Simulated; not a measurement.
# C2H3AlOS: single points with varied inputs

How do the results and run time of C2H3AlOS respond when the settings are drawn wide?

Method: the settings change from run to run; program: unnamed code, Gaussian basis.

### 1 The geometry

The structure was relaxed beforehand with PBE0-D4 in a triple-zeta def2 set.

8 atoms, charge 0, spin multiplicity 1.

Atoms are counted from 1 here; the program's logs count them from 0.

Bond lengths: C1–Al2 1.933 Å, C1–H6 1.094 Å, C1–H7 1.092 Å, C1–H8 1.094 Å, Al2–S3 2.039 Å, Al2–C4 2.079 Å, C4–O5 1.128 Å. Angles: Al2–C1–H6 111.0°, Al2–C1–H7 110.9°, Al2–C1–H8 111.0°, H6–C1–H7 108.1°, H6–C1–H8 107.6°, H7–C1–H8 108.1°, C1–Al2–S3 159.3°, C1–Al2–C4 114.9°, S3–Al2–C4 85.8°, Al2–C4–O5 165.9°.

As a file:

```
C    -1.31077   -0.37614    0.46338
Al    0.61400   -0.34138    0.29194
S     2.56903   -0.81090    0.63333
C     1.34128    0.99479   -1.12435
O     1.98074    1.62223   -1.81021
H    -1.78340   -0.66109   -0.48068
H    -1.62117   -1.09237    1.22743
H    -1.69751    0.60767    0.74325
```

### 2 BCCD(T)/cc-pVDZ

Options: atoms shaken by 0.08 Å.

The input, in.yaml:

```yaml
crystal:
  periodic: [false, false, false]
  atoms:
    - {symbol: C, position_ang: [-1.362378, -0.367633, 0.417913]}
    - {symbol: Al, position_ang: [0.631684, -0.203921, 0.453234]}
    - {symbol: S, position_ang: [2.546520, -0.855147, 0.591035]}
    - {symbol: C, position_ang: [1.325982, 0.949528, -1.147704]}
    - {symbol: O, position_ang: [1.985642, 1.576724, -1.725816]}
    - {symbol: H, position_ang: [-1.795332, -0.568361, -0.425694]}
    - {symbol: H, position_ang: [-1.743666, -1.194445, 1.280394]}
    - {symbol: H, position_ang: [-1.745401, 0.561109, 0.852116]}
basis:
  gaussian: {orbitals: cc-pVDZ}
hamiltonian: {xc: {name: HF}}
correlation: {method: bccd_t}
```

Command:

```console
> dft run in.yaml --threads 2 --pin off --events-out ev --progress --plain --max-ram 4352MiB
```

Log:

```text
Functional definition: HF
  name "HF"
  cite "Fock, Z. Phys. 61, 126 (1930) doi:10.1007/BF01340294"
  parent pbe
  exchange = exact_x
  correlation = 0
897 factors; integrals over basis functions are off by at most 1.3e-3 eV
mean field evaluation 1: about -21542.3835 eV, gradient 3.6e1 eV
mean field evaluation 2: about -21542.4847 eV, gradient 3.6e1 eV
mean field evaluation 4: about -21546.1251 eV, gradient 4.2e0 eV
mean field evaluation 8: about -21546.1923 eV, gradient 3.4e-1 eV
mean field evaluation 16: about -21542.3825 eV, gradient 3.6e1 eV
mean field -21546.19394220 eV, -791.8080228412 hartree, gradient 2.4e-6 eV, S^2 0.000000; 0 other end points of the search recorded, 0 dependent functions left out
13 core orbitals not correlated: weight in the atoms' cores, before any rotation towards them, 1.000 or more for the frozen orbitals, at most 0.000 for the correlated occupied ones
reference -21546.19394220 eV, -791.8080228412 hartree; 13, 13 occupied and 67, 67 virtual orbitals, 897 factors
second order -16.91229072 eV of doubles, -0.00000000 eV of singles
cycle   1  -17.26210906 eV  change   -3.5e-1 eV  update   1.3e-1
cycle   2  -17.72911208 eV  change   -4.7e-1 eV  update   5.0e-2
cycle   3  -17.90088943 eV  change   -1.7e-1 eV  update   2.8e-2
cycle   4  -17.89133242 eV  change    9.6e-3 eV  update   7.8e-3
cycle   5  -17.88698993 eV  change    4.3e-3 eV  update   3.7e-3
cycle   6  -17.88597476 eV  change    1.0e-3 eV  update   1.7e-3
cycle   7  -17.88584006 eV  change    1.3e-4 eV  update   9.4e-4
cycle   8  -17.88560634 eV  change    2.3e-4 eV  update   3.0e-4
cycle   9  -17.88571549 eV  change   -1.1e-4 eV  update   1.2e-4
cycle  10  -17.88572782 eV  change   -1.2e-5 eV  update   5.8e-5
cycle  11  -17.88572495 eV  change    2.9e-6 eV  update   2.8e-5
perturbative correction -0.72282071 eV, -0.0265631710 hartree
Total energy: -21564.80248786 eV, -792.4918742808 hartree
```

It took 2.4 s on 2 threads of AMD EPYC 9B45, shared host; peak memory 0.41 GiB.

### 3 B3LYP5/aug-pcseg-2

Options: the search for lower states set to full.

The input, in.yaml:

```yaml
crystal:
  periodic: [false, false, false]
  atoms:
    - {symbol: C, position_ang: [-1.310774, -0.376143, 0.463379]}
    - {symbol: Al, position_ang: [0.613997, -0.341385, 0.291941]}
    - {symbol: S, position_ang: [2.569033, -0.810897, 0.633331]}
    - {symbol: C, position_ang: [1.341283, 0.994785, -1.124349]}
    - {symbol: O, position_ang: [1.980744, 1.622233, -1.810209]}
    - {symbol: H, position_ang: [-1.783397, -0.661090, -0.480677]}
    - {symbol: H, position_ang: [-1.621173, -1.092371, 1.227432]}
    - {symbol: H, position_ang: [-1.697512, 0.607667, 0.743253]}
basis:
  gaussian: {orbitals: aug-pcseg-2}
hamiltonian: {xc: {name: B3LYP5}}
scf: {lower_state_search: full}
```

Launched as before.

Log, shortened:

```text
Functional definition: B3LYP5
  name "B3LYP5"
  cite "Stephens, Devlin, Chabalowski & Frisch, J. Phys. Chem. 98, 11623 (1994) doi:10.1021/j100096a001"
  cite "Becke, Phys. Rev. A 38, 3098 (1988) doi:10.1103/PhysRevA.38.3098"
  cite "Lee, Yang & Parr, Phys. Rev. B 37, 785 (1988) doi:10.1103/PhysRevB.37.785"
  cite "Vosko, Wilk & Nusair, Can. J. Phys. 58, 1200 (1980) doi:10.1139/p80-159"
[...]
1451 factors; their error is unknown
[...]
mean field -21601.41605660 eV, -793.8373981145 hartree, gradient 5.6e-5 eV, S^2 0.000000; 0 other end points of the search recorded, 0 dependent functions left out
reference -21601.41636392 eV, -793.8374094082 hartree; 26, 26 occupied and 281, 281 virtual orbitals, 1451 factors
Total energy: -21601.41636392 eV, -793.8374094082 hartree
```

Run time: 3.6 s. Hardware: 2 threads of AMD EPYC 9B45, shared host; peak memory 0.71 GiB.

### 4 B3LYP5/cc-pVDZ

Options: charge -1, multiplicity 2, restricted open-shell orbitals, a point charge of 0.50 e beside it.

Changes to in.yaml since step 3:

```diff
@@ -12,4 +12,5 @@
 basis:
-  gaussian: {orbitals: aug-pcseg-2}
+  gaussian: {orbitals: cc-pVDZ, point_charges: [{charge: 0.50, position_ang: [6.242, 0.668, -0.703]}]}
+total_charge: -1
+magnetization: {spin_polarized: false, initial_magnetization: 1}
 hamiltonian: {xc: {name: B3LYP5}}
-scf: {lower_state_search: full}
```

Launched as before.

Log, shortened:

```text
Functional definition: B3LYP5
  name "B3LYP5"
  cite "Stephens, Devlin, Chabalowski & Frisch, J. Phys. Chem. 98, 11623 (1994) doi:10.1021/j100096a001"
  cite "Becke, Phys. Rev. A 38, 3098 (1988) doi:10.1103/PhysRevA.38.3098"
  cite "Lee, Yang & Parr, Phys. Rev. B 37, 785 (1988) doi:10.1103/PhysRevB.37.785"
  cite "Vosko, Wilk & Nusair, Can. J. Phys. 58, 1200 (1980) doi:10.1139/p80-159"
[...]
898 factors; integrals over basis functions are off by at most 8.6e-4 eV
[...]
mean field -21600.55967019 eV, -793.8059264942 hartree, gradient 4.9e-5 eV, S^2 0.750000; 2 other end points of the search recorded, 0 dependent functions left out
reference -21600.55990396 eV, -793.8059350851 hartree; 27, 26 occupied and 66, 67 virtual orbitals, 898 factors
Total energy: -21600.55990396 eV, -793.8059350851 hartree
```

Wall time 1.6 s (2 threads of AMD EPYC 9B45, shared host).

### 5 PBE-QIDH/ANO-RCC-VTZP

Set apart from the defaults: density fitting with def2-universal-jkfit, finite nuclei, high accuracy.

Changes to in.yaml since step 4:

```diff
@@ -12,5 +12,4 @@
 basis:
-  gaussian: {orbitals: cc-pVDZ, point_charges: [{charge: 0.50, position_ang: [6.242, 0.668, -0.703]}]}
-total_charge: -1
-magnetization: {spin_polarized: false, initial_magnetization: 1}
-hamiltonian: {xc: {name: B3LYP5}}
+  gaussian: {orbitals: ANO-RCC-VTZP, fitting: {mean_field: def2-universal-jkfit}, nuclear_model: gaussian}
+hamiltonian: {xc: {name: PBE-QIDH}}
+accuracy: high
```

Launched as before.

Log, shortened:

```text
Functional definition: PBE-QIDH
  name "PBE-QIDH"
  cite "Brémond, Sancho-García, Pérez-Jiménez & Adamo, J. Chem. Phys. 141, 031101 (2014) doi:10.1063/1.4890314"
  cite "Perdew, Burke & Ernzerhof, Phys. Rev. Lett. 77, 3865 (1996) doi:10.1103/PhysRevLett.77.3865"
[...]
537 factors; integrals over basis functions are off by at most 9.9e-1 eV
[...]
mean field -21623.99129214 eV, -794.6670227186 hartree, gradient 4.9e-8 eV, S^2 0.000000; 0 other end points of the search recorded, 0 dependent functions left out
13 core orbitals not correlated: weight in the atoms' cores, before any rotation towards them, 1.000 or more for the frozen orbitals, at most 0.000 for the correlated occupied ones
reference -21623.99129409 eV, -794.6670227902 hartree; 13, 13 occupied and 174, 174 virtual orbitals, 537 factors
second order -24.51589009 eV of doubles, -0.00000000 eV of singles
Total energy: -21632.16325746 eV, -794.9673369047 hartree
Relativity: scalar
```

Wall time 5.5 s (2 threads of AMD EPYC 9B45, shared host); peak memory 0.36 GiB.

### 6 rPW86-PBE/6-31G*

Set apart from the defaults: charge +1, multiplicity 2, finite nuclei, D4 dispersion.

Changes to in.yaml since step 5:

```diff
@@ -12,4 +12,5 @@
 basis:
-  gaussian: {orbitals: ANO-RCC-VTZP, fitting: {mean_field: def2-universal-jkfit}, nuclear_model: gaussian}
-hamiltonian: {xc: {name: PBE-QIDH}}
-accuracy: high
+  gaussian: {orbitals: "6-31G*", nuclear_model: gaussian}
+total_charge: 1
+magnetization: {spin_polarized: true, initial_magnetization: 1}
+hamiltonian: {xc: {name: rPW86-PBE}, dispersion: d4}
```

The command is unchanged.

Log:

```text
Functional definition: rPW86-PBE
  name "rPW86-PBE"
  cite "Murray, Lee & Langreth, J. Chem. Theory Comput. 5, 2754 (2009) doi:10.1021/ct900365q"
  cite "Perdew, Burke & Ernzerhof, Phys. Rev. Lett. 77, 3865 (1996) doi:10.1103/PhysRevLett.77.3865"
  parent pbe
  exchange = rpw86_x
  correlation = pbe_c
1007 factors; their error is unknown
mean field evaluation 1: about -21602.4104 eV, gradient 6.1e1 eV
mean field evaluation 2: about -21526.7991 eV, gradient 1.2e2 eV
mean field evaluation 4: about -21617.7634 eV, gradient 1.5e1 eV
mean field evaluation 8: about -21619.0566 eV, gradient 5.3e-1 eV
mean field evaluation 16: about -21619.0099 eV, gradient 2.0e-3 eV
mean field evaluation 32: about -21618.9153 eV, gradient 6.3e-1 eV
mean field -21619.00994856 eV, -794.4839617183 hartree, gradient 1.5e-5 eV, S^2 0.753814; 4 other end points of the search recorded, 0 dependent functions left out
reference -21619.01004578 eV, -794.4839652909 hartree; 26, 25 occupied and 63, 64 virtual orbitals, 1007 factors
Total energy: -21619.18878768 eV, -794.4905339349 hartree
```

It took 3.6 s on 2 threads of AMD EPYC 9B45, shared host; peak memory 0.3 GiB.

⟨S²⟩ 0.754.

### 7 B3LYP/6-31++G**

Changes to in.yaml since step 6:

```diff
@@ -12,5 +12,3 @@
 basis:
-  gaussian: {orbitals: "6-31G*", nuclear_model: gaussian}
-total_charge: 1
-magnetization: {spin_polarized: true, initial_magnetization: 1}
-hamiltonian: {xc: {name: rPW86-PBE}, dispersion: d4}
+  gaussian: {orbitals: "6-31++G**"}
+hamiltonian: {xc: {name: B3LYP}}
```

Same command.

Log, shortened:

```text
Functional definition: B3LYP
  name "B3LYP"
  cite "Stephens, Devlin, Chabalowski & Frisch, J. Phys. Chem. 98, 11623 (1994) doi:10.1021/j100096a001"
  cite "Becke, Phys. Rev. A 38, 3098 (1988) doi:10.1103/PhysRevA.38.3098"
  cite "Lee, Yang & Parr, Phys. Rev. B 37, 785 (1988) doi:10.1103/PhysRevB.37.785"
  cite "Vosko, Wilk & Nusair, Can. J. Phys. 58, 1200 (1980) doi:10.1139/p80-159"
[...]
1214 factors; their error is unknown
[...]
mean field -21603.35179093 eV, -793.9085350388 hartree, gradient 8.3e-5 eV, S^2 0.000000; 0 other end points of the search recorded, 0 dependent functions left out
reference -21603.35211160 eV, -793.9085468235 hartree; 26, 26 occupied and 95, 95 virtual orbitals, 1214 factors
Total energy: -21603.35211160 eV, -793.9085468235 hartree
```

It took 1 s on 2 threads of AMD EPYC 9B45, shared host.

### 8 B2PLYP/6-31G*

Changes to in.yaml since step 7:

```diff
@@ -12,3 +12,3 @@
 basis:
-  gaussian: {orbitals: "6-31++G**"}
-hamiltonian: {xc: {name: B3LYP}}
+  gaussian: {orbitals: "6-31G*"}
+hamiltonian: {xc: {name: B2PLYP}}
```

Launched as before.

Log, shortened:

```text
Functional definition: B2PLYP
  name "B2PLYP"
  cite "Grimme, J. Chem. Phys. 124, 034108 (2006) doi:10.1063/1.2148954"
  cite "Becke, Phys. Rev. A 38, 3098 (1988) doi:10.1103/PhysRevA.38.3098"
  cite "Lee, Yang & Parr, Phys. Rev. B 37, 785 (1988) doi:10.1103/PhysRevB.37.785"
[...]
841 factors; integrals over basis functions are off by at most 8.1e-4 eV
[...]
mean field -21585.13788851 eV, -793.2391864707 hartree, gradient 3.7e-6 eV, S^2 0.000000; 0 other end points of the search recorded, 0 dependent functions left out
13 core orbitals not correlated: weight in the atoms' cores, before any rotation towards them, 1.000 or more for the frozen orbitals, at most 0.000 for the correlated occupied ones
reference -21585.13803679 eV, -793.2391919199 hartree; 13, 13 occupied and 63, 63 virtual orbitals, 841 factors
second order -20.60019814 eV of doubles, -0.00000000 eV of singles
Total energy: -21590.70009029 eV, -793.4435936159 hartree
```

It took 1.1 s on 2 threads of AMD EPYC 9B45, shared host.

### 9 r2SCAN/def2-mTZVP

Changes to in.yaml since step 8:

```diff
@@ -12,3 +12,4 @@
 basis:
-  gaussian: {orbitals: "6-31G*"}
-hamiltonian: {xc: {name: B2PLYP}}
+  gaussian: {orbitals: def2-mTZVP}
+hamiltonian: {xc: {name: r2SCAN}}
+output: {forces: true}
```

The command is unchanged.

Log, shortened:

```text
Functional definition: r2SCAN
  name "r2SCAN"
  cite "Furness, Kaplan, Ning, Perdew & Sun, J. Phys. Chem. Lett. 11, 8208 (2020) doi:10.1021/acs.jpclett.0c02405"
  cite "Furness, Kaplan, Ning, Perdew & Sun, J. Phys. Chem. Lett. 11, 9248 (2020) doi:10.1021/acs.jpclett.0c03077"
  parent r2scan
[...]
1109 factors; their error is unknown
[...]
mean field -21600.84480184 eV, -793.8164048892 hartree, gradient 2.7e-5 eV, S^2 0.000000; 0 other end points of the search recorded, 0 dependent functions left out
[...]
reference -21600.84481364 eV, -793.8164053228 hartree; 26, 26 occupied and 89, 89 virtual orbitals, 1109 factors
Total energy: -21600.84481364 eV, -793.8164053228 hartree
Atom 0 at    -1.310774    -0.376143     0.463379 Å, force     0.106907    -0.019218     0.011881 eV/Å
Atom 1 at     0.613997    -0.341385     0.291941 Å, force    -0.126386     0.203215    -0.198500 eV/Å
Atom 2 at     2.569033    -0.810897     0.633331 Å, force     0.326927    -0.147236     0.127411 eV/Å
Atom 3 at     1.341283     0.994785    -1.124349 Å, force    -0.981258    -0.861675     0.949329 eV/Å
Atom 4 at     1.980744     1.622233    -1.810209 Å, force     0.875741     0.829784    -0.909361 eV/Å
Atom 5 at    -1.783397    -0.661090    -0.480677 Å, force    -0.062748    -0.003871     0.016305 eV/Å
Atom 6 at    -1.621173    -1.092371     1.227432 Å, force    -0.076299     0.010645    -0.005894 eV/Å
Atom 7 at    -1.697512     0.607667     0.743253 Å, force    -0.062883    -0.011645     0.008829 eV/Å
Dipole moment:    -0.881142     0.302731    -0.247078 e Å
```

Wall time 1.4 s (2 threads of AMD EPYC 9B45, shared host).

Largest force 1.614 eV/Å, dipole 4.63 D.

### 10 revPBE/cc-pVTZ

Options: coordinates scaled by 0.96, high accuracy, the search for lower states set to full.

The input, in.yaml:

```yaml
crystal:
  periodic: [false, false, false]
  atoms:
    - {symbol: C, position_ang: [-1.258343, -0.361097, 0.444844]}
    - {symbol: Al, position_ang: [0.589437, -0.327730, 0.280263]}
    - {symbol: S, position_ang: [2.466271, -0.778461, 0.607998]}
    - {symbol: C, position_ang: [1.287632, 0.954994, -1.079375]}
    - {symbol: O, position_ang: [1.901514, 1.557343, -1.737801]}
    - {symbol: H, position_ang: [-1.712061, -0.634646, -0.461450]}
    - {symbol: H, position_ang: [-1.556326, -1.048677, 1.178335]}
    - {symbol: H, position_ang: [-1.629612, 0.583361, 0.713523]}
basis:
  gaussian: {orbitals: cc-pVTZ}
hamiltonian: {xc: {name: revPBE}}
accuracy: high
scf: {lower_state_search: full}
output: {forces: true}
```

The command is unchanged.

Log, shortened:

```text
Functional definition: revPBE
  name "revPBE"
  cite "Zhang & Yang, Phys. Rev. Lett. 80, 890 (1998) doi:10.1103/PhysRevLett.80.890"
  cite "Perdew, Burke & Ernzerhof, Phys. Rev. Lett. 77, 3865 (1996) doi:10.1103/PhysRevLett.77.3865"
[...]
3429 factors; integrals over basis functions are off by at most 1.8e-8 eV
[...]
mean field -21600.03028159 eV, -793.7864718220 hartree, gradient 4.0e-8 eV, S^2 0.000000; 2 other end points of the search recorded, 0 dependent functions left out
[...]
reference -21600.03028617 eV, -793.7864719904 hartree; 26, 26 occupied and 174, 174 virtual orbitals, 3429 factors
Total energy: -21600.03028617 eV, -793.7864719904 hartree
Atom 0 at    -1.258343    -0.361097     0.444844 Å, force     0.186886    -0.091439     0.081435 eV/Å
Atom 1 at     0.589437    -0.327730     0.280263 Å, force    -1.316870     0.330595    -0.244453 eV/Å
Atom 2 at     2.466271    -0.778461     0.607998 Å, force     3.001459    -0.885521     0.692535 eV/Å
Atom 3 at     1.287632     0.954994    -1.079375 Å, force    -4.892025    -4.464725     4.904265 eV/Å
Atom 4 at     1.901514     1.557343    -1.737801 Å, force     5.162562     5.146217    -5.619750 eV/Å
Atom 5 at    -1.712061    -0.634646    -0.461450 Å, force    -0.836906    -0.486012    -1.611545 eV/Å
Atom 6 at    -1.556326    -1.048677     1.178335 Å, force    -0.615436    -1.230543     1.317992 eV/Å
Atom 7 at    -1.629612     0.583361     0.713523 Å, force    -0.689669     1.681428     0.479521 eV/Å
Dipole moment:    -0.769590     0.302039    -0.254226 e Å
```

Wall time 7.5 s (2 threads of AMD EPYC 9B45, shared host); peak memory 0.95 GiB.

Largest force 9.204 eV/Å, dipole 4.15 D.

### 11 All runs side by side

```
                level  charge  multiplicity               geometry  functions  energy (eV)   time
      BCCD(T)/cc-pVDZ       0             1                 shaken         93   -21564.802  2.4 s
   B3LYP5/aug-pcseg-2       0             1                relaxed        307   -21601.416  3.6 s
       B3LYP5/cc-pVDZ      -1             2  relaxed, point charge         93   -21600.560  1.6 s
PBE-QIDH/ANO-RCC-VTZP       0             1                relaxed        200   -21632.163  5.5 s
     rPW86-PBE/6-31G*       1             2                relaxed         89   -21619.189  3.6 s
      B3LYP/6-31++G**       0             1                relaxed        121   -21603.352    1 s
        B2PLYP/6-31G*       0             1                relaxed         89   -21590.700  1.1 s
    r2SCAN/def2-mTZVP       0             1                relaxed        115   -21600.845  1.4 s
       revPBE/cc-pVTZ       0             1                 scaled        200   -21600.030  7.5 s
```

### 12 Outcome

| quantity | value |
| --- | --- |
| runs | 9 |
| quickest | B3LYP/6-31++G**, 1 s |
| slowest | revPBE/cc-pVTZ, 7.5 s |
| spread of total energies, same state and geometry | 41.5 eV |

What this shows: revPBE/cc-pVTZ took 8 times as long as B3LYP/6-31++G**. The jobs differ in tasks and options as well as level. Total energies at one charge and spin differ by 41 eV between levels, so only differences within one level mean anything. Some of these runs are scalar-relativistic and others not, which shifts the totals of all-electron atoms past neon by eV; core potentials, where a basis has them, take the core out of the total altogether. At the PBE0-D4/def2-TZVP geometry and in the same state, runs without warnings or point charges leave forces up to 1.61 eV/Å (r2SCAN/def2-mTZVP), against 9.2 eV/Å where the atoms were moved.
